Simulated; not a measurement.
# Si3As2: a trial structure relaxed, part 2 of 2

The task: take a trial cell of Si3As2 to zero force and stress.

DFT PBE, scalar-relativistic, plane waves, PAW.

## (4) Final relaxation

The end of the coarse run is made exact in the group found at a tolerance of 0.06 Å and reduced to its primitive cell.

input.yaml reads:

```yaml
crystal:
  lattice:
    - [4.742725737, 0.0, 0.0]
    - [0.0, 4.742725737, 0.0]
    - [0.0, 0.0, 4.742725737]
  atoms:
    - { symbol: Si, position: [0.5, 0.0, 0.0] }
    - { symbol: Si, position: [0.0, 0.5, 0.0] }
    - { symbol: Si, position: [0.0, 0.0, 0.5] }
    - { symbol: As, position: [0.5, 0.5, 0.5] }
    - { symbol: As, position: [0.0, 0.0, 0.0] }
basis:
  ecutwfc: 420
kpoints:
  mp_grid: { grid: [8, 8, 8] }
hamiltonian:
  xc: pbe
scf:
  occupations: { method: gaussian, width: 0.1 }
output:
  forces: true
  stress: true
  eigenvalues: true
relax:
  adjacent_minimum: "off"
  f_tol: 0.01
  max_steps: 80
  cell: { stress_tol: 0.05 }
```

Command:

```bash
> dft run input.yaml --threads 1 --pin off --max-ram 2560MiB --backend cpu --events-out ev --progress --plain --runs-dir out
```

Log:

```text
Warning: RAYON_NUM_THREADS=1 ignored (pool sized by the plan → 1); use --threads N
Engine: dft, x86_64-unknown-linux-gnu
Pseudopotentials: kind: paw
Pseudopotential: Si, paw, valence charge 4, recommended cutoff 420 eV (normal), Si.paw
Pseudopotential: As, paw, valence charge 15, recommended cutoff 420 eV (normal), As.paw
Functional definition: PBE
  parameter kappa = 0.804
  parameter beta = 0.06672455060314922
  exchange = pbe_x(kappa = kappa, mu = beta*pi^2/3)
  correlation = pbe_c(beta = beta)
Crystal: 5 atoms, lattice volume = 106.680 Å³
Basis set: ecut = 420 eV, 2103 PW (Γ), exchange–correlation on 64×64×64 points (8 copies of the dense FFT grid, shifted against one another)
Bands: 26, of which v1, the nominal top of the filled ones, is band 21 counted from 1 (20 counted from 0)
Symmetry: 48 space group operations
Space group: Pm-3m (ITA 221), of the structure as read, at distance tolerance 4.7e-5 Å
k-points: 35 of 512
Non-local potential: Si, projectors of the file, l = 0: 2, l = 1: 2, l = 2: 2
Non-local potential: As, projectors of the file, l = 0: 2, l = 1: 2, l = 2: 3, l = 3: 1
PAW form: soft (Blöchl's): semilocal exchange-correlation on the pseudo side does not see the compensation charge
PAW one-centre angular grid: Si, 110 points (default); XC on 64 Gauss nodes
PAW one-centre angular grid: As, 590 points (default); XC on 64 Gauss nodes
Initial density: superposition of atomic densities (neutral atoms: chi_scale 0, normalization atom), corrected by the library's trained network
Initial wavefunctions: pseudopotential atomic-orbital guess
Functional: x = pbe(κ = 0.804, μ = 0.2195149727645171), c = pbe(β = 0.06672455060314922)
SCF iter   1: F=—  HF=-11614.334912 eV  |F-HF|=—  |Δ(HF+E_count)|=         —  Δρ=5.95e-3  dr2=1.42e-1  ethr=1.77e-3  ⟨swp⟩=6.1  Hψ=4097  notcnv=0
preconditioner: auto → Kerker (q_TF=auto, 2.336 Å⁻¹)  [metal: Δε(μ)=0.004 eV  Ē_g=7.170 eV  σ=0.100 eV  W_gap=0.02  n_scr=26 (ndim 8)  ℏωp=16.9 eV  f_vac=0.000  D(μ)=2.67/eV (n_scr^D=18)]
SCF iter   2: F=—  HF=-11614.311597 eV  |F-HF|=—  |Δ(HF+E_count)|=   2.33e-2  Δρ=3.11e-3  dr2=3.44e-2  ethr=3.37e-4  ⟨swp⟩=1.3  Hψ=1208  notcnv=0  defer=5
SCF iter   3: F=—  HF=-11614.303863 eV  |F-HF|=—  |Δ(HF+E_count)|=   7.73e-3  Δρ=1.02e-3  dr2=2.59e-3  ethr=8.20e-5  ⟨swp⟩=2.5  Hψ=1632  notcnv=0  defer=6
SCF iter   4: F=—  HF=-11614.302840 eV  |F-HF|=—  |Δ(HF+E_count)|=   1.02e-3  Δρ=5.32e-4  dr2=4.05e-4  ethr=6.16e-6  ⟨swp⟩=2.0  Hψ=1611  notcnv=0  defer=6
SCF iter   5: F=—  HF=-11614.302769 eV  |F-HF|=—  |Δ(HF+E_count)|=   7.06e-5  Δρ=1.38e-4  dr2=3.23e-5  ethr=9.64e-7  ⟨swp⟩=2.4  Hψ=1225  notcnv=0  defer=6
SCF iter   6: F=—  HF=-11614.302941 eV  |F-HF|=—  |Δ(HF+E_count)|=   1.72e-4  Δρ=3.86e-5  dr2=1.84e-6  ethr=7.70e-8  ⟨swp⟩=2.3  Hψ=1421  notcnv=0  defer=8
SCF iter   7: F=—  HF=-11614.302942 eV  |F-HF|=—  |Δ(HF+E_count)|=   6.16e-7  Δρ=1.34e-5  dr2=2.90e-7  ethr=4.38e-9  ⟨swp⟩=2.0  Hψ=1611  notcnv=0  defer=8
SCF iter   8: F=-11614.302941 eV  HF=-11614.302941 eV  |F-HF|=1.03e-9  |Δ(HF+E_count)|=   9.85e-8  Δρ=5.55e-6  dr2=3.25e-8  ethr=2.38e-10  ⟨swp⟩=7.3  Hψ=4005  notcnv=0
SCF 1 converged in 8 iterations: F = -11614.302941 eV  dr2 = 3.25e-8
relax step   1: F+E_penalty+E_count = -11614.30294146 eV  Δ(F+E_penalty+E_count) = +0.000e0 eV  max|allowed force component| = 1.519e-30 eV/Å  Δτ_max = 0.0000 Å  P = +1.980 GPa  Ω = 106.680 Å³  (8 SCF iters, dr2 threshold 1.00e-7 eV, accepted)
Crystal: 5 atoms, lattice volume = 109.213 Å³
Initial density: handed on by an earlier stage of this run
Initial wavefunctions: those handed on with the density
iter 1 solved again at ethr=8.89e-6 eV; its pass at ethr=3.10e-3 eV (dr2=3.73e-3 eV) is discarded
SCF iter   1: F=—  HF=-11614.324022 eV  |F-HF|=—  |Δ(HF+E_count)|=         —  Δρ=1.07e-3  dr2=3.79e-3  ethr=8.89e-6  ⟨swp⟩=1.8  Hψ=4834  notcnv=0
preconditioner: auto → Kerker (q_TF=auto, 2.327 Å⁻¹)  [metal: Δε(μ)=0.050 eV  Ē_g=7.031 eV  σ=0.100 eV  W_gap=0.27  n_scr=26 (ndim 8)  ℏωp=16.7 eV  f_vac=0.000  D(μ)=2.73/eV (n_scr^D=18)]
SCF iter   2: F=—  HF=-11614.323425 eV  |F-HF|=—  |Δ(HF+E_count)|=   5.97e-4  Δρ=5.48e-4  dr2=7.87e-4  ethr=8.89e-6  ⟨swp⟩=1.6  Hψ=946  notcnv=0
SCF iter   3: F=—  HF=-11614.323269 eV  |F-HF|=—  |Δ(HF+E_count)|=   1.56e-4  Δρ=1.63e-4  dr2=5.56e-5  ethr=1.87e-6  ⟨swp⟩=2.8  Hψ=1551  notcnv=0
SCF iter   4: F=—  HF=-11614.323435 eV  |F-HF|=—  |Δ(HF+E_count)|=   1.66e-4  Δρ=7.36e-5  dr2=8.26e-6  ethr=1.32e-7  ⟨swp⟩=2.0  Hψ=1597  notcnv=0
SCF iter   5: F=—  HF=-11614.323433 eV  |F-HF|=—  |Δ(HF+E_count)|=   1.90e-6  Δρ=2.02e-5  dr2=7.49e-7  ethr=1.97e-8  ⟨swp⟩=2.4  Hψ=1610  notcnv=0
SCF iter   6: F=-11614.323433 eV  HF=-11614.323433 eV  |F-HF|=1.39e-7  |Δ(HF+E_count)|=   7.51e-8  Δρ=6.59e-6  dr2=5.97e-8  ethr=1.19e-9  ⟨swp⟩=5.2  Hψ=3782  notcnv=0
SCF 2 converged in 6 iterations: F = -11614.323433 eV  dr2 = 5.97e-8
relax step   2: F+E_penalty+E_count = -11614.32343274 eV  Δ(F+E_penalty+E_count) = -2.049e-2 eV  max|allowed force component| = 5.818e-31 eV/Å  Δτ_max = 0.0000 Å  P = +0.682 GPa  Ω = 109.213 Å³  energy of the carried Pulay correction = -3.337e-4 eV  (6 SCF iters, dr2 threshold 5.00e-7 eV, accepted)
Crystal: 5 atoms, lattice volume = 110.593 Å³
Basis set: ecut = 420 eV, 2109 PW (Γ), exchange–correlation on 64×64×64 points (8 copies of the dense FFT grid, shifted against one another)
iter 1 solved again at ethr=2.44e-6 eV; its pass at ethr=3.10e-3 eV (dr2=1.02e-3 eV) is discarded
SCF iter   1: F=—  HF=-11614.326358 eV  |F-HF|=—  |Δ(HF+E_count)|=         —  Δρ=5.65e-4  dr2=1.07e-3  ethr=2.44e-6  ⟨swp⟩=2.0  Hψ=4710  notcnv=0
preconditioner: auto → Kerker (q_TF=auto, 2.322 Å⁻¹)  [metal: Δε(μ)=0.008 eV  Ē_g=6.981 eV  σ=0.100 eV  W_gap=0.04  n_scr=26 (ndim 8)  ℏωp=16.6 eV  f_vac=0.000  D(μ)=2.79/eV (n_scr^D=18)]
SCF iter   2: F=—  HF=-11614.326192 eV  |F-HF|=—  |Δ(HF+E_count)|=   1.66e-4  Δρ=2.83e-4  dr2=2.09e-4  ethr=2.44e-6  ⟨swp⟩=1.7  Hψ=952  notcnv=0
SCF iter   3: F=—  HF=-11614.326339 eV  |F-HF|=—  |Δ(HF+E_count)|=   1.48e-4  Δρ=8.83e-5  dr2=1.73e-5  ethr=4.98e-7  ⟨swp⟩=2.1  Hψ=1395  notcnv=0
SCF iter   4: F=—  HF=-11614.326334 eV  |F-HF|=—  |Δ(HF+E_count)|=   5.45e-6  Δρ=4.11e-5  dr2=2.62e-6  ethr=4.12e-8  ⟨swp⟩=2.1  Hψ=1636  notcnv=0
SCF iter   5: F=-11614.326333 eV  HF=-11614.326333 eV  |F-HF|=8.87e-8  |Δ(HF+E_count)|=   6.11e-7  Δρ=1.12e-5  dr2=2.28e-7  ethr=1.19e-9  ⟨swp⟩=5.5  Hψ=4075  notcnv=0
SCF 3 converged in 5 iterations: F = -11614.326333 eV  dr2 = 2.28e-7
relax step   3: F+E_penalty+E_count = -11614.32633330 eV  Δ(F+E_penalty+E_count) = -2.901e-3 eV  max|allowed force component| = 6.377e-31 eV/Å  Δτ_max = 0.0000 Å  P = +0.041 GPa  Ω = 110.593 Å³  energy of the carried Pulay correction = -5.122e-4 eV  (5 SCF iters, dr2 threshold 5.00e-7 eV, accepted)
Basis set: ecut = 420 eV, 2109 PW (Γ), exchange–correlation on 72×72×72 points (8 copies of the dense FFT grid, shifted against one another)
Initial wavefunctions: pseudopotential atomic-orbital guess (no wavefunctions were taken with the density)
iter 1 solved again at ethr=2.99e-7 eV; its pass at ethr=3.10e-3 eV (dr2=1.25e-4 eV) is discarded
SCF iter   1: F=—  HF=-11614.326937 eV  |F-HF|=—  |Δ(HF+E_count)|=         —  Δρ=2.80e-5  dr2=2.55e-7  ethr=2.99e-7  ⟨swp⟩=2.9  Hψ=6241  notcnv=0
preconditioner: auto → Kerker (q_TF=auto, 2.322 Å⁻¹)  [metal: Δε(μ)=0.029 eV  Ē_g=6.979 eV  σ=0.100 eV  W_gap=0.16  n_scr=26 (ndim 8)  ℏωp=16.6 eV  f_vac=0.000  D(μ)=2.78/eV (n_scr^D=18)]
SCF iter   2: F=—  HF=-11614.326924 eV  |F-HF|=—  |Δ(HF+E_count)|=   1.28e-5  Δρ=1.71e-5  dr2=1.60e-7  ethr=6.08e-10  ⟨swp⟩=2.1  Hψ=1641  notcnv=0
SCF iter   3: F=—  HF=-11614.326925 eV  |F-HF|=—  |Δ(HF+E_count)|=   6.71e-7  Δρ=7.99e-6  dr2=5.43e-8  ethr=3.81e-10  ⟨swp⟩=1.2  Hψ=919  notcnv=0
SCF iter   4: F=—  HF=-11614.326925 eV  |F-HF|=—  |Δ(HF+E_count)|=   1.04e-7  Δρ=1.67e-6  dr2=5.35e-9  ethr=1.29e-10  ⟨swp⟩=2.4  Hψ=1464  notcnv=0
SCF iter   5: F=—  HF=-11614.326925 eV  |F-HF|=—  |Δ(HF+E_count)|=   3.29e-9  Δρ=5.11e-7  dr2=3.68e-10  ethr=1.27e-11  ⟨swp⟩=2.0  Hψ=1440  notcnv=0
SCF iter   6: F=—  HF=-11614.326925 eV  |F-HF|=—  |Δ(HF+E_count)|=  5.09e-11  Δρ=1.94e-7  dr2=6.03e-11  ethr=1.00e-12  ⟨swp⟩=2.0  Hψ=1638  notcnv=0
SCF iter   7: F=-11614.326925 eV  HF=-11614.326925 eV  |F-HF|=0.00e0  |Δ(HF+E_count)|=  4.37e-11  Δρ=6.17e-8  dr2=3.56e-12  ethr=1.00e-12  ⟨swp⟩=4.0  Hψ=3219  notcnv=0
SCF 4 converged in 7 iterations: F = -11614.326925 eV  dr2 = 3.56e-12
relax step   4: F+E_penalty+E_count = -11614.32692467 eV  Δ(F+E_penalty+E_count) = -5.914e-4 eV  max|allowed force component| = 6.056e-31 eV/Å  Δτ_max = 0.0000 Å  P = +0.047 GPa  Ω = 110.593 Å³  stress off target by 4.73e-2 GPa  SCF on the basis re-selected at this cell (its energy is not comparable with the rows above)  (7 SCF iters)
basis re-selected at this cell: Δ(F+E_penalty+E_count) = -5.914e-4 eV, ΔP = +0.007 GPa vs the last step (what re-selecting the basis moved, of the pressure what is left beyond the Pulay correction that the steps carried, after the strain that the cell walked since its last selection, with what the two solves' SCF thresholds leave and, on support functions, any second-order correction that the steps lacked; it is no measure of the basis error at this ecutwfc). The dense FFT grid was sized anew with the basis: this SCF ran on 36×36×36 points, the steps before it on 32×32×32, so part of this shift can come from that change (see relax.cell in the input reference). This SCF's stress stands 4.73e-2 GPa from its target on what of the cell is left free (relax.cell.stress_tol is 5.00e-2 GPa) and its largest allowed force component is 6.06e-31 eV/Å (relax.f_tol is 1.00e-2 eV/Å): within both
SCF converged after 7 iterations
Free energy (F): -11614.326925 eV
Harris-Foulkes:  -11614.326925 eV  (|F-HF|=0.00e0)
Internal energy: -11614.313022 eV  (E = F + TS)
E sigma→0 (E₀):  -11614.319973 eV
Entropy (-TS):   -0.013903 eV (-2.781 meV/atom)
Fermi energy:    7.382827 eV
--- Per-component energies (eV) ---
  E_band       = -528.937112
  E_kinetic    = 315.563055
  E_local      = -4312.958790  (includes V_loc(G=0)·N_el)
  E_nonlocal   = -1262.499147
  E_hartree    = 2281.906131
  E_xc         = -320.112282
  E_vxc        = -293.128465  (∫ρ·V_xc dr)
  E_paw        = -5205.277750  (= ΣΔE_a)
  E_vpaw       = 460.273844  (= ΣTr[D̂ρ^β])
  E_aug_tail   = 0.000040  (compensation charges beyond the density's cutoff)
  E_ewald      = -3110.934280
  E_smearing   = -0.013903  (= −TS)
  E_closure    = -0.000000  (closes the sum)
  Σ components = -11614.326925   (vs F -11614.326925, Δ=0.00e0)
--- Forces (eV/Å), atoms counted from 1 ---
  atom   1  Si    -0.00000000    -0.00000000    -0.00000000
  atom   2  Si     0.00000000    -0.00000000    -0.00000000
  atom   3  Si    -0.00000000    -0.00000000    -0.00000000
  atom   4  As     0.00000000    -0.00000000     0.00000000
  atom   5  As     0.00000000    -0.00000000     0.00000000
  max |Σ_I F_I| component: 9.20e-31 eV/Å
--- Stress (GPa, compression-positive) ---
        0.047316       0.000000      -0.000000
       -0.000000       0.047316      -0.000000
       -0.000000      -0.000000       0.047316
  P = ⅓ Tr σ = 0.0473 GPa (0.473 kbar)
--- Band table (eV; the first three rows and the last of 35) ---
  k-point 0: bands = ["-28.7040", "-28.7040", "-28.6779", "-28.6779", "-28.6779", "-28.4700", "-28.4700", "-28.4699", "-28.4699", "-28.4699", "-6.6382", "-2.6629", "1.4009", "1.4009", "1.4009", "1.4646", "1.4646", "3.7567", "6.1704", "6.1704", "6.1704", "8.7076", "8.7076", "8.7076", "11.0983", "11.0983"]
  k-point 1: bands = ["-28.7040", "-28.7039", "-28.6779", "-28.6779", "-28.6779", "-28.4700", "-28.4700", "-28.4699", "-28.4699", "-28.4699", "-6.5853", "-2.7157", "0.3832", "1.4477", "1.4477", "1.4914", "2.5164", "3.7301", "6.0605", "6.0605", "6.5158", "8.3826", "8.4633", "8.4633", "10.8957", "10.9211"]
  k-point 2: bands = ["-28.7040", "-28.7037", "-28.6779", "-28.6779", "-28.6779", "-28.4700", "-28.4699", "-28.4699", "-28.4699", "-28.4699", "-6.4451", "-2.8980", "-0.2977", "1.5587", "1.5700", "1.5700", "2.5033", "4.7656", "5.7365", "5.7365", "7.2792", "7.7896", "8.2767", "8.2767", "10.1274", "10.3115"]
  k-point 34: bands = ["-28.7031", "-28.7031", "-28.6780", "-28.6780", "-28.6780", "-28.4700", "-28.4700", "-28.4700", "-28.4699", "-28.4699", "-5.4546", "-2.5131", "-1.1972", "-1.1972", "-1.1972", "3.1640", "3.1640", "3.1640", "8.9709", "8.9709", "9.1829", "9.1829", "9.1829", "9.9925", "9.9925", "9.9925"]
--- Relaxed structure (3 steps of the walk, 3 accepted, 1 SCFs on fresh bases) ---
  F+E_penalty+E_count = -11614.32692467 eV   max|allowed force component| = 6.056e-31 eV/Å   (the final SCF, on the basis selected at the relaxed cell)
  cell:  # Å, volume = 110.5926 Å³
    - [4.80000817367169, 3.209883240645393e-34, -3.851859888774472e-34]
    - [-1.925929944387236e-34, 4.80000817367169, -5.1358131850326295e-34]
    - [-3.851859888774472e-34, -5.1358131850326295e-34, 4.80000817367169]
  atoms:
    - { symbol: Si, position: [0.5, 3.9556917709364496e-48, -8.460017030956757e-38] }
    - { symbol: Si, position: [8.460017030979743e-38, 0.5, -5.81626170884812e-38] }
    - { symbol: Si, position: [1.9035038319637737e-37, -1.0575021288712518e-37, 0.5] }
    - { symbol: As, position: [0.5, 0.5, 0.5] }
    - { symbol: As, position: [1.9035038320752973e-37, 5.287510644556676e-38, -5.287510643987293e-39] }
```

Wall time 42 s (1 thread of Intel Xeon at 2.70GHz, shared host); peak memory 0.43 GiB.

Step by step:

```
step  energy from step 1 (eV/cell)  largest force component (eV/Å)  pressure (GPa)  volume (Å³)
   1                        0.0000                          0.0000            1.98       106.68
   2                       -0.0205                          0.0000            0.68       109.21
   3                       -0.0234                          0.0000            0.04       110.59
   4                       -0.0240                          0.0000            0.05       110.59
```

Step 1 is the start. Step 4 repeats the geometry before it on a plane-wave basis chosen anew for that cell, so its energy need not be comparable with the rows above.

|  | before | after | change |
| --- | --- | --- | --- |
| a (Å) | 4.743 | 4.800 | +1.2 % |
| b (Å) | 4.743 | 4.800 | +1.2 % |
| c (Å) | 4.743 | 4.800 | +1.2 % |
| volume (Å³/atom) | 21.34 | 22.12 | +3.7 % |
| shortest distance (Å) | 2.371 | 2.400 | +1.2 % |
| space group (0.01 Å) | Pm-3m | Pm-3m | same |

Forces and stress were held to the start's 48 operations: a distortion of lower symmetry was not tested.

## (5) Outcome

This closing draws on all 2 parts. Changes of volume or cell count from the first structure of part 1.

| quantity | value |
| --- | --- |
| symmetry at the end (tolerance 0.05 Å) | space group Pm-3m (No. 221) |
| conventional cell | a = 4.800 Å, b = 4.800 Å, c = 4.800 Å, α = 90.00°, β = 90.00°, γ = 90.00° |
| volume | 22.12 Å³/atom |
| energy over the elements | +1.08 eV/atom |
| gap on the mesh | none (metal) |

What this shows: The space group Pm-3m (No. 221) is kept, and the volume per atom grows by 18.1 % from the first guess. With a positive formation energy it can't be a ground state. No finished test with a distortion of lower symmetry is shown, so the end may be a saddle point.
